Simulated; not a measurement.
**Ta2O5: freezing in a mode**

Aim: for Ta2O5, trace the energy along mode 1.

Computed with an electronic-structure code (DFT r2SCAN, scalar-relativistic, plane waves, PAW, unless a step's input says otherwise).

1 further run of the same task is left out (set aside as unsound or not needed). Runs told in other sessions of the task aren't counted.

### 1 The structure to begin with

Symmetry: Cmmm, No. 65, orthorhombic system. The conventional cell has a = 3.838 Å, b = 13.034 Å, c = 3.858 Å, α = 90.00°, β = 90.00°, γ = 90.00°. Ta (site symmetry m2m) is surrounded by 6 O at 1.90 to 2.21 Å. O (site symmetry m2m) has 2 Ta at 1.93 Å in its first shell of neighbours. O (site symmetry m2m) has 3 Ta at 1.99 to 2.21 Å in its first shell of neighbours. O (site symmetry mmm) is surrounded by 2 Ta at 1.90 Å.

As a file:

```cif
data_structure
_symmetry_space_group_name_H-M 'P 1'
_symmetry_Int_Tables_number 1
_cell_length_a 3.8379
_cell_length_b 3.8579
_cell_length_c 6.7942
_cell_angle_alpha 90.000
_cell_angle_beta 106.418
_cell_angle_gamma 90.000
_cell_volume 96.49
loop_
_atom_site_label
_atom_site_type_symbol
_atom_site_fract_x
_atom_site_fract_y
_atom_site_fract_z
_atom_site_occupancy
Ta1 Ta 0.64567 0.00000 0.79142 1
Ta2 Ta 0.35433 0.00000 0.20858 1
O1 O 0.64929 0.50000 0.79890 1
O2 O 0.35071 0.50000 0.20110 1
O3 O 0.18506 0.00000 0.87023 1
O4 O 0.81494 0.00000 0.12977 1
O5 O 0.50000 0.00000 0.50000 1
```

It goes back to an entry of the Materials Project, which need not be the stable form.

This cell was relaxed beforehand with the same method: volume 13.78 Å³/atom, gap on the mesh 2.69 eV.

### 2 Zero of energy

The reference gives a free energy of -22740.0846 eV, pressure 0.00 GPa, largest force 0.001 eV/Å and gap on the mesh 2.69 eV. It was computed beforehand with the settings of the runs below.

### 3 The scan: freezing in a mode

Mode 1 of the phonon run on this cell, counted from the lowest, is frozen in: each atom moves by x times its row below, so x is the largest displacement.

```
atom     ux      uy     uz
 Ta1  0.000  -1.000  0.000
 Ta2  0.000   1.000  0.000
  O3  0.000  -0.198  0.000
  O4  0.000   0.198  0.000
  O5  0.000   0.007  0.000
  O6  0.000  -0.007  0.000
  O7  0.000   0.000  0.000
```

### 4 x = -0.400 Å

Contents of input.yaml:

```yaml
crystal:
  lattice:
    - [3.8377679959, 0.0, -0.0303382739]
    - [0.0, 3.8579101176, 0.0]
    - [-1.868782301, 0.0, 6.5321541572]
  atoms:
    - { symbol: Ta, position: [0.6456676884, 0.1036830791, 0.7914242706] }
    - { symbol: Ta, position: [0.3543323116, -0.1036830791, 0.2085757294] }
    - { symbol: O, position: [0.6492941207, 0.5205585814, 0.7988981407] }
    - { symbol: O, position: [0.3507058793, 0.4794414186, 0.2011018593] }
    - { symbol: O, position: [0.1850583547, -0.000714456, 0.8702266246] }
    - { symbol: O, position: [0.8149416453, 0.000714456, 0.1297733754] }
    - { symbol: O, position: [0.5, 0.0, 0.5] }
basis:
  ecutwfc: 500
kpoints:
  mp_grid: { grid: [6, 6, 4] }
hamiltonian:
  xc: r2scan
scf:
  occupations: { method: gaussian, width: 0.05 }
output:
  forces: true
  stress: true
  eigenvalues: true
```

The run is started by

```console
dft run input.yaml --threads 2 --pin off --max-ram 5120MiB --backend cpu --events-out ev --progress --plain --runs-dir out
```

The program printed (excerpt; [...] marks lines left out):

```text
Warning: RAYON_NUM_THREADS=2 ignored (pool sized by the plan → 2); use --threads N
[...]
Pseudopotentials: kind: paw
Pseudopotential: Ta, paw, valence charge 13, recommended cutoff 500 eV (meta_gga), Ta.paw
Pseudopotential: O, paw, valence charge 6, recommended cutoff 500 eV (meta_gga), O.paw
Functional definition: r2SCAN
[...]
Crystal: 7 atoms, lattice volume = 96.495 Å³
Basis set: ecut = 500 eV, 2447 PW (Γ), exchange–correlation on 120×120×200 points (64 copies of the dense FFT grid, shifted against one another)
Bands: 35, of which v1, the nominal top of the filled ones, is band 28 counted from 1 (27 counted from 0)
Symmetry: 2 space group operations
Space group: P-1 (ITA 2), of the structure as read, at distance tolerance 4.6e-5 Å
k-points: 76 of 144
[...]
SCF iter   1: F=—  HF=-22738.090493 eV  |F-HF|=—  |Δ(HF+E_count)|=         —  Δρ=1.27e-2  dr2=1.47e-1  dr2_τ=6.76e-1  ethr=1.77e-3  ⟨swp⟩=6.3  Hψ=11134  notcnv=0
[...]
SCF iter   9: F=-22738.170845 eV  HF=-22738.170845 eV  |F-HF|=1.24e-8  |Δ(HF+E_count)|=   1.01e-7  Δρ=2.65e-6  dr2=8.91e-9  dr2_τ=5.43e-10  ethr=1.79e-10  ⟨swp⟩=7.7  Hψ=9640  notcnv=0
[...]
SCF converged after 9 iterations
Free energy (F): -22738.170845 eV
[...]
E sigma→0 (E₀):  -22738.170845 eV
Fermi energy:    8.414099 eV
[...]
--- Forces (eV/Å), atoms counted from 1 ---
  atom   1  Ta     0.00171954   -10.87520532     0.06096021
  atom   2  Ta    -0.00171954    10.87520532    -0.06096021
  atom   3  O      0.00004102     9.33604451     0.22498071
  atom   4  O     -0.00004102    -9.33604451    -0.22498071
  atom   5  O      0.00099629     0.52746975     0.00063363
  atom   6  O     -0.00099629    -0.52746975    -0.00063363
  atom   7  O      0.00000000     0.00000000     0.00000000
[...]
--- Stress (GPa, compression-positive) ---
       -5.343932      -0.007656      -0.022324
       -0.007662      61.239700       0.446279
       -0.022329       0.446270      -9.042510
  P = ⅓ Tr σ = 15.6178 GPa (156.178 kbar)
--- Band table (eV; the first three rows and the last of 76) ---
[...]
```

Run time: 8.2 s. Hardware: 2 threads of Intel Xeon 6975P-C (Granite Rapids), shared host; peak memory 0.73 GiB.

### 5 x = 0.300 Å

Contents of input.yaml:

```yaml
crystal:
  lattice:
    - [3.8377679959, 0.0, -0.0303382739]
    - [0.0, 3.8579101176, 0.0]
    - [-1.868782301, 0.0, 6.5321541572]
  atoms:
    - { symbol: Ta, position: [0.6456676884, -0.0777623093, 0.7914242706] }
    - { symbol: Ta, position: [0.3543323116, 0.0777623093, 0.2085757294] }
    - { symbol: O, position: [0.6492941207, 0.4845810639, 0.7988981407] }
    - { symbol: O, position: [0.3507058793, 0.5154189361, 0.2011018593] }
    - { symbol: O, position: [0.1850583547, 0.000535842, 0.8702266246] }
    - { symbol: O, position: [0.8149416453, -0.000535842, 0.1297733754] }
    - { symbol: O, position: [0.5, 0.0, 0.5] }
basis:
  ecutwfc: 500
kpoints:
  mp_grid: { grid: [6, 6, 4] }
hamiltonian:
  xc: r2scan
scf:
  occupations: { method: gaussian, width: 0.05 }
output:
  forces: true
  stress: true
  eigenvalues: true
```

The run is started by

```console
dft run input.yaml --threads 2 --pin off --max-ram 5120MiB --backend cpu --events-out ev --progress --plain --runs-dir out
```

The program printed (excerpt; [...] marks lines left out):

```text
[...]
SCF converged after 8 iterations
Free energy (F): -22739.450895 eV
[...]
E sigma→0 (E₀):  -22739.450895 eV
Fermi energy:    8.325051 eV
[...]
--- Forces (eV/Å), atoms counted from 1 ---
  atom   1  Ta     0.00105634     4.99476042     0.09754547
  atom   2  Ta    -0.00105634    -4.99476042    -0.09754547
  atom   3  O      0.00013931    -4.29687923     0.09154851
  atom   4  O     -0.00013931     4.29687923    -0.09154851
  atom   5  O      0.00084004    -0.26888223     0.02386942
  atom   6  O     -0.00084004     0.26888223    -0.02386942
  atom   7  O      0.00000000     0.00000000     0.00000000
[...]
--- Stress (GPa, compression-positive) ---
       -3.394781       0.006554      -0.013956
        0.006555      33.560487       0.273175
       -0.013958       0.273183      -5.852883
  P = ⅓ Tr σ = 8.1043 GPa (81.043 kbar)
--- Band table (eV; the first three rows and the last of 76) ---
[...]
```

It took 8 s on 2 threads of Intel Xeon 6975P-C (Granite Rapids), shared host; peak memory 0.73 GiB.

### 6 x = -0.200 Å

Contents of input.yaml:

```yaml
crystal:
  lattice:
    - [3.8377679959, 0.0, -0.0303382739]
    - [0.0, 3.8579101176, 0.0]
    - [-1.868782301, 0.0, 6.5321541572]
  atoms:
    - { symbol: Ta, position: [0.6456676884, 0.0518415396, 0.7914242706] }
    - { symbol: Ta, position: [0.3543323116, -0.0518415396, 0.2085757294] }
    - { symbol: O, position: [0.6492941207, 0.5102792907, 0.7988981407] }
    - { symbol: O, position: [0.3507058793, 0.4897207093, 0.2011018593] }
    - { symbol: O, position: [0.1850583547, -0.000357228, 0.8702266246] }
    - { symbol: O, position: [0.8149416453, 0.000357228, 0.1297733754] }
    - { symbol: O, position: [0.5, 0.0, 0.5] }
basis:
  ecutwfc: 500
kpoints:
  mp_grid: { grid: [6, 6, 4] }
hamiltonian:
  xc: r2scan
scf:
  occupations: { method: gaussian, width: 0.05 }
output:
  forces: true
  stress: true
  eigenvalues: true
```

The run is started by

```console
dft run input.yaml --threads 2 --pin off --max-ram 5120MiB --backend cpu --events-out ev --progress --plain --runs-dir out
```

The program printed (excerpt; [...] marks lines left out):

```text
[...]
SCF converged after 8 iterations
Free energy (F): -22739.964411 eV
[...]
E sigma→0 (E₀):  -22739.964411 eV
Fermi energy:    8.224031 eV
[...]
--- Forces (eV/Å), atoms counted from 1 ---
  atom   1  Ta     0.00052836    -1.57964341     0.07091654
  atom   2  Ta    -0.00052836     1.57964341    -0.07091654
  atom   3  O      0.00013235     1.41025573     0.02658122
  atom   4  O     -0.00013235    -1.41025573    -0.02658122
  atom   5  O      0.00048972     0.09714276     0.01956604
  atom   6  O     -0.00048972    -0.09714276    -0.01956604
  atom   7  O      0.00000000     0.00000000     0.00000000
[...]
--- Stress (GPa, compression-positive) ---
       -1.646755      -0.004709      -0.005719
       -0.004708      14.619415      -0.491790
       -0.005719      -0.491790      -2.889718
  P = ⅓ Tr σ = 3.3610 GPa (33.610 kbar)
--- Band table (eV; the first three rows and the last of 76) ---
[...]
```

Run time: 7.5 s. Hardware: 2 threads of Intel Xeon 6975P-C (Granite Rapids), shared host; peak memory 0.74 GiB.

### 7 x = 0.100 Å

Contents of input.yaml:

```yaml
crystal:
  lattice:
    - [3.8377679959, 0.0, -0.0303382739]
    - [0.0, 3.8579101176, 0.0]
    - [-1.868782301, 0.0, 6.5321541572]
  atoms:
    - { symbol: Ta, position: [0.6456676884, -0.0259207698, 0.7914242706] }
    - { symbol: Ta, position: [0.3543323116, 0.0259207698, 0.2085757294] }
    - { symbol: O, position: [0.6492941207, 0.4948603546, 0.7988981407] }
    - { symbol: O, position: [0.3507058793, 0.5051396454, 0.2011018593] }
    - { symbol: O, position: [0.1850583547, 0.000178614, 0.8702266246] }
    - { symbol: O, position: [0.8149416453, -0.000178614, 0.1297733754] }
    - { symbol: O, position: [0.5, 0.0, 0.5] }
basis:
  ecutwfc: 500
kpoints:
  mp_grid: { grid: [6, 6, 4] }
hamiltonian:
  xc: r2scan
scf:
  occupations: { method: gaussian, width: 0.05 }
output:
  forces: true
  stress: true
  eigenvalues: true
```

The run is started by

```console
dft run input.yaml --threads 2 --pin off --max-ram 5120MiB --backend cpu --events-out ev --progress --plain --runs-dir out
```

The program printed (excerpt; [...] marks lines left out):

```text
Warning: RAYON_NUM_THREADS=2 ignored (pool sized by the plan → 2); use --threads N
[...]
Pseudopotentials: kind: paw
Pseudopotential: Ta, paw, valence charge 13, recommended cutoff 500 eV (meta_gga), Ta.paw
Pseudopotential: O, paw, valence charge 6, recommended cutoff 500 eV (meta_gga), O.paw
Functional definition: r2SCAN
[...]
Crystal: 7 atoms, lattice volume = 96.495 Å³
Basis set: ecut = 500 eV, 2447 PW (Γ), exchange–correlation on 120×120×200 points (64 copies of the dense FFT grid, shifted against one another)
Bands: 35, of which v1, the nominal top of the filled ones, is band 28 counted from 1 (27 counted from 0)
Symmetry: 2 space group operations
Space group: P-1 (ITA 2), of the structure as read, at distance tolerance 4.6e-5 Å
k-points: 76 of 144
[...]
SCF iter   1: F=—  HF=-22740.004690 eV  |F-HF|=—  |Δ(HF+E_count)|=         —  Δρ=1.04e-2  dr2=1.19e-1  dr2_τ=4.75e-1  ethr=1.77e-3  ⟨swp⟩=6.0  Hψ=11183  notcnv=0  defer=4
[...]
SCF iter   8: F=-22740.082600 eV  HF=-22740.082600 eV  |F-HF|=2.88e-8  |Δ(HF+E_count)|=   1.69e-7  Δρ=9.98e-6  dr2=9.17e-8  dr2_τ=9.53e-9  ethr=1.79e-10  ⟨swp⟩=7.2  Hψ=11039  notcnv=0
[...]
SCF converged after 8 iterations
Free energy (F): -22740.082600 eV
[...]
E sigma→0 (E₀):  -22740.082600 eV
Fermi energy:    8.123423 eV
[...]
--- Forces (eV/Å), atoms counted from 1 ---
  atom   1  Ta     0.00020749     0.15876625     0.02350588
  atom   2  Ta    -0.00020749    -0.15876625    -0.02350588
  atom   3  O      0.00006153    -0.19178686     0.00426864
  atom   4  O     -0.00006153     0.19178686    -0.00426864
  atom   5  O      0.00013103    -0.01436483     0.00564899
  atom   6  O     -0.00013103     0.01436483    -0.00564899
  atom   7  O      0.00000000     0.00000000     0.00000000
[...]
--- Stress (GPa, compression-positive) ---
       -0.432242       0.002442       0.000359
        0.002438       3.610318       0.348916
        0.000361       0.348915      -0.773152
  P = ⅓ Tr σ = 0.8016 GPa (8.016 kbar)
--- Band table (eV; the first three rows and the last of 76) ---
[...]
```

Run time: 8.2 s. Hardware: 2 threads of Intel Xeon 6975P-C (Granite Rapids), shared host; peak memory 0.73 GiB.

### 8 x = 0.350 Å

Contents of input.yaml:

```yaml
crystal:
  lattice:
    - [3.8377679959, 0.0, -0.0303382739]
    - [0.0, 3.8579101176, 0.0]
    - [-1.868782301, 0.0, 6.5321541572]
  atoms:
    - { symbol: Ta, position: [0.6456676884, -0.0907226942, 0.7914242706] }
    - { symbol: Ta, position: [0.3543323116, 0.0907226942, 0.2085757294] }
    - { symbol: O, position: [0.6492941207, 0.4820112412, 0.7988981407] }
    - { symbol: O, position: [0.3507058793, 0.5179887588, 0.2011018593] }
    - { symbol: O, position: [0.1850583547, 0.000625149, 0.8702266246] }
    - { symbol: O, position: [0.8149416453, -0.000625149, 0.1297733754] }
    - { symbol: O, position: [0.5, 0.0, 0.5] }
basis:
  ecutwfc: 500
kpoints:
  mp_grid: { grid: [6, 6, 4] }
hamiltonian:
  xc: r2scan
scf:
  occupations: { method: gaussian, width: 0.05 }
output:
  forces: true
  stress: true
  eigenvalues: true
```

The run is started by

```console
dft run input.yaml --threads 2 --pin off --max-ram 5120MiB --backend cpu --events-out ev --progress --plain --runs-dir out
```

The program printed (excerpt; [...] marks lines left out):

```text
Warning: RAYON_NUM_THREADS=2 ignored (pool sized by the plan → 2); use --threads N
[...]
Pseudopotentials: kind: paw
Pseudopotential: Ta, paw, valence charge 13, recommended cutoff 500 eV (meta_gga), Ta.paw
Pseudopotential: O, paw, valence charge 6, recommended cutoff 500 eV (meta_gga), O.paw
Functional definition: r2SCAN
[...]
Crystal: 7 atoms, lattice volume = 96.495 Å³
Basis set: ecut = 500 eV, 2447 PW (Γ), exchange–correlation on 120×120×200 points (64 copies of the dense FFT grid, shifted against one another)
Bands: 35, of which v1, the nominal top of the filled ones, is band 28 counted from 1 (27 counted from 0)
Symmetry: 2 space group operations
Space group: P-1 (ITA 2), of the structure as read, at distance tolerance 4.6e-5 Å
k-points: 76 of 144
[...]
SCF iter   1: F=—  HF=-22738.852759 eV  |F-HF|=—  |Δ(HF+E_count)|=         —  Δρ=1.17e-2  dr2=1.29e-1  dr2_τ=6.11e-1  ethr=1.77e-3  ⟨swp⟩=6.2  Hψ=11141  notcnv=0  defer=1
[...]
SCF iter   9: F=-22738.932717 eV  HF=-22738.932717 eV  |F-HF|=3.91e-9  |Δ(HF+E_count)|=   5.04e-9  Δρ=2.03e-6  dr2=4.43e-9  dr2_τ=5.65e-10  ethr=1.79e-10  ⟨swp⟩=5.0  Hψ=9180  notcnv=0
[...]
SCF converged after 9 iterations
Free energy (F): -22738.932717 eV
[...]
E sigma→0 (E₀):  -22738.932717 eV
Fermi energy:    8.369718 eV
[...]
--- Forces (eV/Å), atoms counted from 1 ---
  atom   1  Ta     0.00137574     7.59627582     0.08986901
  atom   2  Ta    -0.00137574    -7.59627582    -0.08986901
  atom   3  O      0.00010611    -6.51359739     0.14791842
  atom   4  O     -0.00010611     6.51359739    -0.14791842
  atom   5  O      0.00095039    -0.38787097     0.01647752
  atom   6  O     -0.00095039     0.38787097    -0.01647752
  atom   7  O      0.00000000     0.00000000     0.00000000
[...]
--- Stress (GPa, compression-positive) ---
       -4.367435       0.007217      -0.018242
        0.007220      46.240050      -0.014815
       -0.018246      -0.014813      -7.459199
  P = ⅓ Tr σ = 11.4711 GPa (114.711 kbar)
--- Band table (eV; the first three rows and the last of 76) ---
[...]
```

Run time: 9.2 s. Hardware: 2 threads of Intel Xeon 6975P-C (Granite Rapids), shared host; peak memory 0.73 GiB.

### 9 At x = 0.250 Å

Contents of input.yaml:

```yaml
crystal:
  lattice:
    - [3.8377679959, 0.0, -0.0303382739]
    - [0.0, 3.8579101176, 0.0]
    - [-1.868782301, 0.0, 6.5321541572]
  atoms:
    - { symbol: Ta, position: [0.6456676884, -0.0648019245, 0.7914242706] }
    - { symbol: Ta, position: [0.3543323116, 0.0648019245, 0.2085757294] }
    - { symbol: O, position: [0.6492941207, 0.4871508866, 0.7988981407] }
    - { symbol: O, position: [0.3507058793, 0.5128491134, 0.2011018593] }
    - { symbol: O, position: [0.1850583547, 0.000446535, 0.8702266246] }
    - { symbol: O, position: [0.8149416453, -0.000446535, 0.1297733754] }
    - { symbol: O, position: [0.5, 0.0, 0.5] }
basis:
  ecutwfc: 500
kpoints:
  mp_grid: { grid: [6, 6, 4] }
hamiltonian:
  xc: r2scan
scf:
  occupations: { method: gaussian, width: 0.05 }
output:
  forces: true
  stress: true
  eigenvalues: true
```

The run is started by

```console
dft run input.yaml --threads 2 --pin off --max-ram 5120MiB --backend cpu --events-out ev --progress --plain --runs-dir out
```

The program printed (excerpt; [...] marks lines left out):

```text
Warning: RAYON_NUM_THREADS=2 ignored (pool sized by the plan → 2); use --threads N
[...]
Pseudopotentials: kind: paw
Pseudopotential: Ta, paw, valence charge 13, recommended cutoff 500 eV (meta_gga), Ta.paw
Pseudopotential: O, paw, valence charge 6, recommended cutoff 500 eV (meta_gga), O.paw
Functional definition: r2SCAN
[...]
Crystal: 7 atoms, lattice volume = 96.495 Å³
Basis set: ecut = 500 eV, 2447 PW (Γ), exchange–correlation on 120×120×200 points (64 copies of the dense FFT grid, shifted against one another)
Bands: 35, of which v1, the nominal top of the filled ones, is band 28 counted from 1 (27 counted from 0)
Symmetry: 2 space group operations
Space group: P-1 (ITA 2), of the structure as read, at distance tolerance 4.6e-5 Å
k-points: 76 of 144
[...]
SCF iter   1: F=—  HF=-22739.699735 eV  |F-HF|=—  |Δ(HF+E_count)|=         —  Δρ=1.06e-2  dr2=1.15e-1  dr2_τ=5.28e-1  ethr=1.77e-3  ⟨swp⟩=6.1  Hψ=11115  notcnv=0
[...]
SCF iter   8: F=-22739.778574 eV  HF=-22739.778574 eV  |F-HF|=3.94e-8  |Δ(HF+E_count)|=   5.79e-8  Δρ=8.79e-6  dr2=5.93e-8  dr2_τ=7.92e-9  ethr=1.79e-10  ⟨swp⟩=7.2  Hψ=10660  notcnv=0
[...]
SCF converged after 8 iterations
Free energy (F): -22739.778574 eV
[...]
E sigma→0 (E₀):  -22739.778574 eV
Fermi energy:    8.276574 eV
[...]
--- Forces (eV/Å), atoms counted from 1 ---
  atom   1  Ta     0.00077049     3.00742308     0.08952230
  atom   2  Ta    -0.00077049    -3.00742308    -0.08952230
  atom   3  O      0.00014570    -2.61533523     0.05217736
  atom   4  O     -0.00014570     2.61533523    -0.05217736
  atom   5  O      0.00067971    -0.17176376     0.02420115
  atom   6  O     -0.00067971     0.17176376    -0.02420115
  atom   7  O      0.00000000     0.00000000     0.00000000
[...]
--- Stress (GPa, compression-positive) ---
       -2.473204       0.005704      -0.009696
        0.005704      23.055935       0.436246
       -0.009697       0.436259      -4.303080
  P = ⅓ Tr σ = 5.4266 GPa (54.266 kbar)
--- Band table (eV; the first three rows and the last of 76) ---
[...]
```

Wall time 7.6 s (2 threads of Intel Xeon 6975P-C (Granite Rapids), shared host); peak memory 0.73 GiB.

(Continued in part 2 of 2.)
